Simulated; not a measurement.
**CH7AlN2: single points with varied inputs**

How do the results and run time of CH7AlN2 respond when the settings are drawn wide?

Program: an electronic-structure code, Gaussian basis. Level of theory: the settings change from run to run. These are calculated values, not measurements.

## (1) The molecule

An earlier PBE0-D4 in a triple-zeta def2 set relaxation fixed the geometry.

SMILES `C[NH][AlH][NH2]`, 11 atoms, charge 0, spin multiplicity 1.

Atoms are counted from 1 here; the program's logs count them from 0.

Bond lengths: C1–N2 1.445 Å, C1–H5 1.097 Å, C1–H6 1.097 Å, C1–H7 1.093 Å, N2–Al3 1.771 Å, N2–H8 1.009 Å, Al3–N4 1.770 Å, Al3–H9 1.580 Å, N4–H10 1.007 Å, N4–H11 1.006 Å. Angles: N2–C1–H5 112.6°, N2–C1–H6 112.6°, N2–C1–H7 110.2°, H5–C1–H6 107.6°, H5–C1–H7 106.8°, H6–C1–H7 106.8°, C1–N2–Al3 129.3°, C1–N2–H8 112.0°, Al3–N2–H8 118.7°, N2–Al3–N4 120.2°, N2–Al3–H9 119.6°, N4–Al3–H9 120.3°, Al3–N4–H10 123.3°, Al3–N4–H11 126.7°, H10–N4–H11 110.0°.

## (2) revPBE/ANO-RCC-VTZP

Set apart from the defaults: high accuracy.

File in.yaml:

```yaml
crystal:
  periodic: [false, false, false]
  atoms:
    - {symbol: C, position_ang: [-0.936785, 1.365354, -0.203043]}
    - {symbol: N, position_ang: [-0.693933, 0.314621, 0.759258]}
    - {symbol: Al, position_ang: [0.425106, -1.054369, 0.666242]}
    - {symbol: N, position_ang: [1.446651, -1.272666, -0.762737]}
    - {symbol: H, position_ang: [-1.971742, 1.372639, -0.567365]}
    - {symbol: H, position_ang: [-0.720118, 2.362933, 0.198971]}
    - {symbol: H, position_ang: [-0.294786, 1.230960, -1.077377]}
    - {symbol: H, position_ang: [-1.267645, 0.416993, 1.582623]}
    - {symbol: H, position_ang: [0.506189, -2.077930, 1.867521]}
    - {symbol: H, position_ang: [2.100280, -2.031387, -0.864986]}
    - {symbol: H, position_ang: [1.472184, -0.684246, -1.578607]}
basis:
  gaussian: {orbitals: ANO-RCC-VTZP}
hamiltonian: {xc: {name: revPBE}}
accuracy: high
output: {forces: true}
```

Command:

```sh
$ dft run in.yaml --threads 2 --pin off --events-out ev --progress --plain --max-ram 4352MiB
```

What it wrote, shortened:

```text
Functional definition: revPBE
  name "revPBE"
  cite "Zhang & Yang, Phys. Rev. Lett. 80, 890 (1998) doi:10.1103/PhysRevLett.80.890"
  cite "Perdew, Burke & Ernzerhof, Phys. Rev. Lett. 77, 3865 (1996) doi:10.1103/PhysRevLett.77.3865"
[...]
4295 factors; integrals over basis functions are off by at most 3.2e-9 eV
[...]
mean field -10743.23393496 eV, -394.8065650843 hartree, gradient 4.3e-8 eV, S^2 0.000000; 0 other end points of the search recorded, 0 dependent functions left out
[...]
reference -10743.23394400 eV, -394.8065654166 hartree; 20, 20 occupied and 202, 202 virtual orbitals, 4295 factors
Total energy: -10743.23394400 eV, -394.8065654166 hartree
Relativity: scalar
Atom 0 at    -0.936785     1.365354    -0.203043 Å, force    -0.058676     0.223477    -0.194816 eV/Å
Atom 1 at    -0.693933     0.314621     0.759258 Å, force    -0.050808    -0.029348     0.125790 eV/Å
Atom 2 at     0.425106    -1.054369     0.666242 Å, force     0.032036    -0.302646     0.345113 eV/Å
Atom 3 at     1.446651    -1.272666    -0.762737 Å, force     0.068356    -0.021373    -0.087273 eV/Å
Atom 4 at    -1.971742     1.372639    -0.567365 Å, force    -0.242184     0.024897    -0.098228 eV/Å
Atom 5 at    -0.720118     2.362933     0.198971 Å, force     0.041734     0.247609     0.075252 eV/Å
Atom 6 at    -0.294786     1.230960    -1.077377 Å, force     0.118036    -0.002676    -0.190024 eV/Å
Atom 7 at    -1.267645     0.416993     1.582623 Å, force    -0.206085     0.029447     0.303851 eV/Å
Atom 8 at     0.506189    -2.077930     1.867521 Å, force     0.007781    -0.091913     0.105860 eV/Å
Atom 9 at     2.100280    -2.031387    -0.864986 Å, force     0.247920    -0.265403    -0.068675 eV/Å
Atom 10 at     1.472184    -0.684246    -1.578607 Å, force     0.041890     0.187929    -0.316850 eV/Å
Dipole moment:    -0.016959     0.143671    -0.160596 e Å
```

Wall time 4.1 min (2 threads of Arm Neoverse V1, shared host); peak memory 1.6 GiB.

Largest force 0.460 eV/Å, dipole 1.04 D.

## (3) wB97X-V/cc-pVTZ

in.yaml: that of step 2 with these lines changed.

```diff
@@ -15,5 +15,3 @@
 basis:
-  gaussian: {orbitals: ANO-RCC-VTZP}
-hamiltonian: {xc: {name: revPBE}}
-accuracy: high
-output: {forces: true}
+  gaussian: {orbitals: cc-pVTZ}
+hamiltonian: {xc: {name: wB97X-V}}
```

Same command.

What it wrote, shortened:

```text
Functional definition: wB97X-V
  name "wB97X-V"
  cite "Mardirossian & Head-Gordon, Phys. Chem. Chem. Phys. 16, 9904 (2014) doi:10.1039/C3CP54374A"
  cite "Becke, J. Chem. Phys. 107, 8554 (1997) doi:10.1063/1.475007"
  cite "Vydrov & Van Voorhis, J. Chem. Phys. 133, 244103 (2010) doi:10.1063/1.3521275"
[...]
      + integral(e_c_pw_opposite_spin*poly(b97_u_opposite, cos0, cos1)) + vv10(b, c)
1216 factors; their error is unknown
303 factors; integrals over basis functions are off by at most 9.8e-6 eV
[...]
mean field -10729.18879144 eV, -394.2904155801 hartree, gradient 5.1e-5 eV, S^2 0.000000; 0 other end points of the search recorded, 0 dependent functions left out
reference -10729.18878909 eV, -394.2904154938 hartree; 20, 20 occupied and 202, 202 virtual orbitals, 1216 factors
Total energy: -10729.18878909 eV, -394.2904154938 hartree
```

Wall time 11 s (2 threads of Arm Neoverse V1, shared host); peak memory 0.49 GiB.

## (4) RPBE/def2-mTZVPP

Set apart from the defaults: charge -1, multiplicity 2, D3(BJ) dispersion, high accuracy.

in.yaml: that of step 3 with these lines changed.

```diff
@@ -15,3 +15,7 @@
 basis:
-  gaussian: {orbitals: cc-pVTZ}
-hamiltonian: {xc: {name: wB97X-V}}
+  gaussian: {orbitals: def2-mTZVPP}
+total_charge: -1
+magnetization: {spin_polarized: true, initial_magnetization: 1}
+hamiltonian: {xc: {name: RPBE}, dispersion: d3bj}
+accuracy: high
+output: {forces: true}
```

The command is unchanged.

What it wrote, shortened:

```text
Functional definition: RPBE
  name "RPBE"
  cite "Hammer, Hansen & Nørskov, Phys. Rev. B 59, 7413 (1999) doi:10.1103/PhysRevB.59.7413"
  cite "Perdew, Burke & Ernzerhof, Phys. Rev. Lett. 77, 3865 (1996) doi:10.1103/PhysRevLett.77.3865"
[...]
2702 factors; integrals over basis functions are off by at most 5.1e-9 eV
[...]
mean field -10728.72190970 eV, -394.2732579926 hartree, gradient 4.8e-8 eV, S^2 0.752650; 7 other end points of the search recorded, 0 dependent functions left out
[...]
reference -10728.72191412 eV, -394.2732581550 hartree; 21, 20 occupied and 103, 104 virtual orbitals, 2702 factors
Total energy: -10729.73915579 eV, -394.3106410970 hartree
Atom 0 at    -0.936785     1.365354    -0.203043 Å, force     0.125892    -0.535054     0.489943 eV/Å
Atom 1 at    -0.693933     0.314621     0.759258 Å, force    -0.820169     1.366733    -0.380047 eV/Å
Atom 2 at     0.425106    -1.054369     0.666242 Å, force     0.076943    -1.191860     1.407621 eV/Å
Atom 3 at     1.446651    -1.272666    -0.762737 Å, force     0.734620     0.054949    -1.302707 eV/Å
Atom 4 at    -1.971742     1.372639    -0.567365 Å, force    -0.494029     0.095987    -0.281850 eV/Å
Atom 5 at    -0.720118     2.362933     0.198971 Å, force     0.094730     0.560057     0.079790 eV/Å
Atom 6 at    -0.294786     1.230960    -1.077377 Å, force     0.200503    -0.071603    -0.234842 eV/Å
Atom 7 at    -1.267645     0.416993     1.582623 Å, force    -0.165793     0.027588     0.231846 eV/Å
Atom 8 at     0.506189    -2.077930     1.867521 Å, force     0.016575    -0.250894     0.304797 eV/Å
Atom 9 at     2.100280    -2.031387    -0.864986 Å, force     0.189724    -0.217508    -0.028468 eV/Å
Atom 10 at     1.472184    -0.684246    -1.578607 Å, force     0.041003     0.161604    -0.286084 eV/Å
Dipole moment:    -0.247987     0.813069    -0.640880 e Å
```

It took 22 s on 2 threads of Arm Neoverse V1, shared host; peak memory 0.49 GiB.

Largest force 1.846 eV/Å, ⟨S²⟩ 0.753.

## (5) B2GP-PLYP/def2-mTZVP

Options: density fitting with def2-universal-jkfit.

in.yaml: that of step 4 with these lines changed.

```diff
@@ -15,7 +15,4 @@
 basis:
-  gaussian: {orbitals: def2-mTZVPP}
-total_charge: -1
-magnetization: {spin_polarized: true, initial_magnetization: 1}
-hamiltonian: {xc: {name: RPBE}, dispersion: d3bj}
-accuracy: high
+  gaussian: {orbitals: def2-mTZVP, fitting: {mean_field: def2-universal-jkfit}}
+hamiltonian: {xc: {name: B2GP-PLYP}}
 output: {forces: true}
```

Same command.

What it wrote, shortened:

```text
Functional definition: B2GP-PLYP
  name "B2GP-PLYP"
  cite "Karton, Tarnopolsky, Lamère, Schatz & Martin, J. Phys. Chem. A 112, 12868 (2008) doi:10.1021/jp801805p"
  cite "Becke, Phys. Rev. A 38, 3098 (1988) doi:10.1103/PhysRevA.38.3098"
  cite "Lee, Yang & Parr, Phys. Rev. B 37, 785 (1988) doi:10.1103/PhysRevB.37.785"
[...]
483 factors; integrals over basis functions are off by at most 6.9e-1 eV
[...]
mean field -10714.70575465 eV, -393.7581737948 hartree, gradient 1.6e-6 eV, S^2 0.000000; 0 other end points of the search recorded, 0 dependent functions left out
8 core orbitals not correlated: weight in the atoms' cores, before any rotation towards them, 1.000 or more for the frozen orbitals, at most 0.000 for the correlated occupied ones
reference -10714.70589348 eV, -393.7581788969 hartree; 12, 12 occupied and 80, 80 virtual orbitals, 483 factors
[...]
Atom 1 at    -0.693933     0.314621     0.759258 Å, force     0.021801    -0.111215     0.109783 eV/Å
Atom 2 at     0.425106    -1.054369     0.666242 Å, force     0.003834    -0.132842     0.172031 eV/Å
Atom 3 at     1.446651    -1.272666    -0.762737 Å, force     0.014725    -0.008456    -0.014408 eV/Å
Atom 4 at    -1.971742     1.372639    -0.567365 Å, force     0.153480    -0.009056     0.063516 eV/Å
Atom 5 at    -0.720118     2.362933     0.198971 Å, force    -0.030080    -0.156011    -0.049066 eV/Å
Atom 6 at    -0.294786     1.230960    -1.077377 Å, force    -0.090244     0.010002     0.133638 eV/Å
Atom 7 at    -1.267645     0.416993     1.582623 Å, force    -0.061276     0.022682     0.071122 eV/Å
Atom 8 at     0.506189    -2.077930     1.867521 Å, force     0.000965     0.038776    -0.053767 eV/Å
Atom 9 at     2.100280    -2.031387    -0.864986 Å, force     0.062242    -0.055895    -0.031631 eV/Å
Atom 10 at     1.472184    -0.684246    -1.578607 Å, force     0.016654     0.036880    -0.076139 eV/Å
Dipole moment:    -0.011726     0.138465    -0.163144 e Å
```

Wall time 4.4 s (2 threads of Arm Neoverse V1, shared host).

Largest force 0.497 eV/Å, dipole 1.03 D.

## (6) PBE0/pcseg-2

This run has a point charge of 0.50 e beside it, D4 dispersion.

in.yaml: that of step 5 with these lines changed.

```diff
@@ -15,4 +15,4 @@
 basis:
-  gaussian: {orbitals: def2-mTZVP, fitting: {mean_field: def2-universal-jkfit}}
-hamiltonian: {xc: {name: B2GP-PLYP}}
+  gaussian: {orbitals: pcseg-2, point_charges: [{charge: 0.50, position_ang: [5.557, 0.654, 0.935]}]}
+hamiltonian: {xc: {name: PBE0}, dispersion: d4}
 output: {forces: true}
```

Same command.

What it wrote, shortened:

```text
Functional definition: PBE0
  name "PBE0"
  cite "Adamo & Barone, J. Chem. Phys. 110, 6158 (1999) doi:10.1063/1.478522"
  cite "Perdew, Burke & Ernzerhof, Phys. Rev. Lett. 77, 3865 (1996) doi:10.1103/PhysRevLett.77.3865"
  parent pbe
[...]
1102 factors; their error is unknown
[...]
mean field -10723.81125660 eV, -394.0927948199 hartree, gradient 2.3e-5 eV, S^2 0.000000; 0 other end points of the search recorded, 0 dependent functions left out
[...]
reference -10723.81129933 eV, -394.0927963900 hartree; 20, 20 occupied and 202, 202 virtual orbitals, 1102 factors
Total energy: -10723.96313517 eV, -394.0983762541 hartree
Atom 0 at    -0.936785     1.365354    -0.203043 Å, force    -0.038098     0.072452    -0.063550 eV/Å
Atom 1 at    -0.693933     0.314621     0.759258 Å, force     0.126941    -0.065042     0.060850 eV/Å
Atom 2 at     0.425106    -1.054369     0.666242 Å, force    -0.291680    -0.010660     0.069463 eV/Å
Atom 3 at     1.446651    -1.272666    -0.762737 Å, force     0.254925     0.113014     0.056479 eV/Å
Atom 4 at    -1.971742     1.372639    -0.567365 Å, force     0.065711    -0.003985     0.021725 eV/Å
Atom 5 at    -0.720118     2.362933     0.198971 Å, force    -0.016722    -0.040847    -0.014152 eV/Å
Atom 6 at    -0.294786     1.230960    -1.077377 Å, force    -0.028081     0.003180     0.010083 eV/Å
Atom 7 at    -1.267645     0.416993     1.582623 Å, force     0.003726    -0.011469    -0.027919 eV/Å
Atom 8 at     0.506189    -2.077930     1.867521 Å, force     0.062697     0.031409    -0.027412 eV/Å
Atom 9 at     2.100280    -2.031387    -0.864986 Å, force    -0.074107    -0.028160    -0.057542 eV/Å
Atom 10 at     1.472184    -0.684246    -1.578607 Å, force    -0.040668    -0.051322    -0.023348 eV/Å
Dipole moment:    -0.121300     0.119765    -0.163293 e Å
```

Run time: 5 s. Hardware: 2 threads of Arm Neoverse V1, shared host; peak memory 0.47 GiB.

Largest force 0.300 eV/Å, dipole 1.13 D.

## (7) B2PLYP/cc-pVDZ

Options: charge +1, multiplicity 2, density fitting with cc-pVTZ-jkfit, finite nuclei.

in.yaml: that of step 6 with these lines changed.

```diff
@@ -15,4 +15,5 @@
 basis:
-  gaussian: {orbitals: pcseg-2, point_charges: [{charge: 0.50, position_ang: [5.557, 0.654, 0.935]}]}
-hamiltonian: {xc: {name: PBE0}, dispersion: d4}
-output: {forces: true}
+  gaussian: {orbitals: cc-pVDZ, fitting: {mean_field: cc-pVTZ-jkfit}, nuclear_model: gaussian}
+total_charge: 1
+magnetization: {spin_polarized: true, initial_magnetization: 1}
+hamiltonian: {xc: {name: B2PLYP}}
```

Launched as before.

What it wrote, shortened:

```text
Functional definition: B2PLYP
  name "B2PLYP"
  cite "Grimme, J. Chem. Phys. 124, 034108 (2006) doi:10.1063/1.2148954"
  cite "Becke, Phys. Rev. A 38, 3098 (1988) doi:10.1103/PhysRevA.38.3098"
  cite "Lee, Yang & Parr, Phys. Rev. B 37, 785 (1988) doi:10.1103/PhysRevB.37.785"
[...]
568 factors; integrals over basis functions are off by at most 4.4e-2 eV
[...]
mean field -10708.67250888 eV, -393.5364561023 hartree, gradient 2.3e-6 eV, S^2 0.769648; 4 other end points of the search recorded, 0 dependent functions left out
8 core orbitals not correlated: weight in the atoms' cores, before any rotation towards them, 1.000 or more for the frozen orbitals, at most 0.000 for the correlated occupied ones
reference -10708.67267438 eV, -393.5364621844 hartree; 12, 11 occupied and 75, 76 virtual orbitals, 568 factors
second order -17.46440477 eV of doubles, -0.00000000 eV of singles
Total energy: -10713.38806367 eV, -393.7097495445 hartree
```

It took 9.5 s on 2 threads of Arm Neoverse V1, shared host.

⟨S²⟩ 0.770.

## (8) PBE0-DH/def2-SVP

in.yaml: that of step 7 with these lines changed.

```diff
@@ -15,5 +15,4 @@
 basis:
-  gaussian: {orbitals: cc-pVDZ, fitting: {mean_field: cc-pVTZ-jkfit}, nuclear_model: gaussian}
-total_charge: 1
-magnetization: {spin_polarized: true, initial_magnetization: 1}
-hamiltonian: {xc: {name: B2PLYP}}
+  gaussian: {orbitals: def2-SVP}
+hamiltonian: {xc: {name: PBE0-DH}}
+output: {forces: true}
```

The command is unchanged.

What it wrote, shortened:

```text
Functional definition: PBE0-DH
  name "PBE0-DH"
  cite "Brémond & Adamo, J. Chem. Phys. 135, 024106 (2011) doi:10.1063/1.3604569"
  cite "Perdew, Burke & Ernzerhof, Phys. Rev. Lett. 77, 3865 (1996) doi:10.1103/PhysRevLett.77.3865"
[...]
953 factors; integrals over basis functions are off by at most 1.6e-3 eV
[...]
mean field -10713.20522055 eV, -393.7030301840 hartree, gradient 3.9e-6 eV, S^2 0.000000; 0 other end points of the search recorded, 0 dependent functions left out
8 core orbitals not correlated: weight in the atoms' cores, before any rotation towards them, 1.000 or more for the frozen orbitals, at most 0.000 for the correlated occupied ones
reference -10713.20524060 eV, -393.7030309207 hartree; 12, 12 occupied and 75, 75 virtual orbitals, 953 factors
second order -18.49099391 eV of doubles, -0.00000000 eV of singles
[...]
Atom 1 at    -0.693933     0.314621     0.759258 Å, force    -0.023336     0.194476    -0.212874 eV/Å
Atom 2 at     0.425106    -1.054369     0.666242 Å, force     0.056520    -0.087648     0.025325 eV/Å
Atom 3 at     1.446651    -1.272666    -0.762737 Å, force    -0.086885    -0.001370     0.146433 eV/Å
Atom 4 at    -1.971742     1.372639    -0.567365 Å, force    -0.136980     0.030103    -0.065165 eV/Å
Atom 5 at    -0.720118     2.362933     0.198971 Å, force     0.017761     0.150215     0.029271 eV/Å
Atom 6 at    -0.294786     1.230960    -1.077377 Å, force     0.079372    -0.003090    -0.126861 eV/Å
Atom 7 at    -1.267645     0.416993     1.582623 Å, force    -0.075082     0.016072     0.102255 eV/Å
Atom 8 at     0.506189    -2.077930     1.867521 Å, force    -0.003237     0.018811    -0.020647 eV/Å
Atom 9 at     2.100280    -2.031387    -0.864986 Å, force     0.102731    -0.099148    -0.042464 eV/Å
Atom 10 at     1.472184    -0.684246    -1.578607 Å, force     0.022281     0.068924    -0.127867 eV/Å
Dipole moment:    -0.003230     0.144636    -0.185306 e Å
```

Run time: 5.5 s. Hardware: 2 threads of Arm Neoverse V1, shared host.

Largest force 0.413 eV/Å, dipole 1.13 D.

## (9) revPBE/STO-3G

This run has multiplicity 3, D3(BJ) with three-body dispersion.

in.yaml: that of step 8 with these lines changed.

```diff
@@ -15,4 +15,4 @@
 basis:
-  gaussian: {orbitals: def2-SVP}
-hamiltonian: {xc: {name: PBE0-DH}}
-output: {forces: true}
+  gaussian: {orbitals: STO-3G}
+magnetization: {spin_polarized: true, initial_magnetization: 2}
+hamiltonian: {xc: {name: revPBE}, dispersion: d3bjatm}
```

The command is unchanged.

What it wrote:

```text
Functional definition: revPBE
  name "revPBE"
  cite "Zhang & Yang, Phys. Rev. Lett. 80, 890 (1998) doi:10.1103/PhysRevLett.80.890"
  cite "Perdew, Burke & Ernzerhof, Phys. Rev. Lett. 77, 3865 (1996) doi:10.1103/PhysRevLett.77.3865"
  parameter kappa = 1.245
  parameter beta = 0.06672455060314922
  exchange = pbe_x(kappa = kappa, mu = beta*pi^2/3)
  correlation = pbe_c(beta = beta)
397 factors; integrals over basis functions are off by at most 4.6e-5 eV
mean field evaluation 1: about -10583.4590 eV, gradient 2.1e1 eV
mean field evaluation 2: about -10553.1237 eV, gradient 6.6e1 eV
mean field evaluation 4: about -10584.1120 eV, gradient 1.8e1 eV
mean field evaluation 8: about -10587.6308 eV, gradient 2.0e0 eV
mean field evaluation 16: about -10587.5919 eV, gradient 2.0e-5 eV
mean field evaluation 32: about -10587.0948 eV, gradient 1.5e0 eV
mean field -10587.59187090 eV, -389.0868247282 hartree, gradient 2.0e-5 eV, S^2 2.005140; 3 other end points of the search recorded, 0 dependent functions left out
reference -10587.59190367 eV, -389.0868259324 hartree; 21, 19 occupied and 10, 12 virtual orbitals, 397 factors
Total energy: -10588.05269259 eV, -389.1037596128 hartree
```

Run time: 2.5 s. Hardware: 2 threads of Arm Neoverse V1, shared host.

⟨S²⟩ 2.005.

## (10) revPBE0/def2-TZVP

Set apart from the defaults: a grid of angular degree 23, D3(BJ) with three-body dispersion, the search for lower states set to light.

in.yaml: that of step 9 with these lines changed.

```diff
@@ -15,4 +15,4 @@
 basis:
-  gaussian: {orbitals: STO-3G}
-magnetization: {spin_polarized: true, initial_magnetization: 2}
-hamiltonian: {xc: {name: revPBE}, dispersion: d3bjatm}
+  gaussian: {orbitals: def2-TZVP, final_grid: {core_spheres: 8, valence_spheres: 7, degree: 23}}
+hamiltonian: {xc: {name: revPBE0}, dispersion: d3bjatm}
+scf: {lower_state_search: light}
```

Same command.

What it wrote, shortened:

```text
Functional definition: revPBE0
  name "revPBE0"
  cite "Zhang & Yang, Phys. Rev. Lett. 80, 890 (1998) doi:10.1103/PhysRevLett.80.890"
  cite "Adamo & Barone, J. Chem. Phys. 110, 6158 (1999) doi:10.1063/1.478522"
  cite "Perdew, Burke & Ernzerhof, Phys. Rev. Lett. 77, 3865 (1996) doi:10.1103/PhysRevLett.77.3865"
[...]
1077 factors; their error is unknown
[...]
mean field -10728.31859991 eV, -394.2584366312 hartree, gradient 3.1e-5 eV, S^2 0.000000; 0 other end points of the search recorded, 0 dependent functions left out
reference -10728.31864465 eV, -394.2584382754 hartree; 20, 20 occupied and 152, 152 virtual orbitals, 1077 factors
Total energy: -10728.71823290 eV, -394.2731228728 hartree
```

It took 1.6 s on 2 threads of Arm Neoverse V1, shared host.

## (11) All runs side by side

```
               level  charge  multiplicity               geometry  functions  energy (eV)     time
 revPBE/ANO-RCC-VTZP       0             1                relaxed        222   -10743.234  4.1 min
     wB97X-V/cc-pVTZ       0             1                relaxed        222   -10729.189     11 s
    RPBE/def2-mTZVPP      -1             2                relaxed        124   -10729.739     22 s
B2GP-PLYP/def2-mTZVP       0             1                relaxed        100   -10720.838    4.4 s
        PBE0/pcseg-2       0             1  relaxed, point charge        222   -10723.963      5 s
      B2PLYP/cc-pVDZ       1             2                relaxed         95   -10713.388    9.5 s
    PBE0-DH/def2-SVP       0             1                relaxed         95   -10715.517    5.5 s
       revPBE/STO-3G       0             3                relaxed         31   -10588.053    2.5 s
   revPBE0/def2-TZVP       0             1                relaxed        172   -10728.718    1.6 s
```

## (12) Outcome

```
                                         quantity                         value
                                             runs                             9
                                         quickest      revPBE0/def2-TZVP, 1.6 s
                                          slowest  revPBE/ANO-RCC-VTZP, 4.1 min
spread of total energies, same state and geometry                       27.7 eV
                  dipole, same state and geometry                1.03 to 1.13 D
```

**Reading.** revPBE/ANO-RCC-VTZP took 154 times as long as revPBE0/def2-TZVP. The jobs differ in tasks and options as well as level. Some of these runs are scalar-relativistic and others not, which shifts the totals of all-electron atoms past neon by eV; core potentials, where a basis has them, take the core out of the total altogether. At the PBE0-D4/def2-TZVP geometry and in the same state, runs without warnings or point charges leave forces up to 0.50 eV/Å (B2GP-PLYP/def2-mTZVP). At that geometry and state the dipole changes by 10 % between the lowest and highest value.
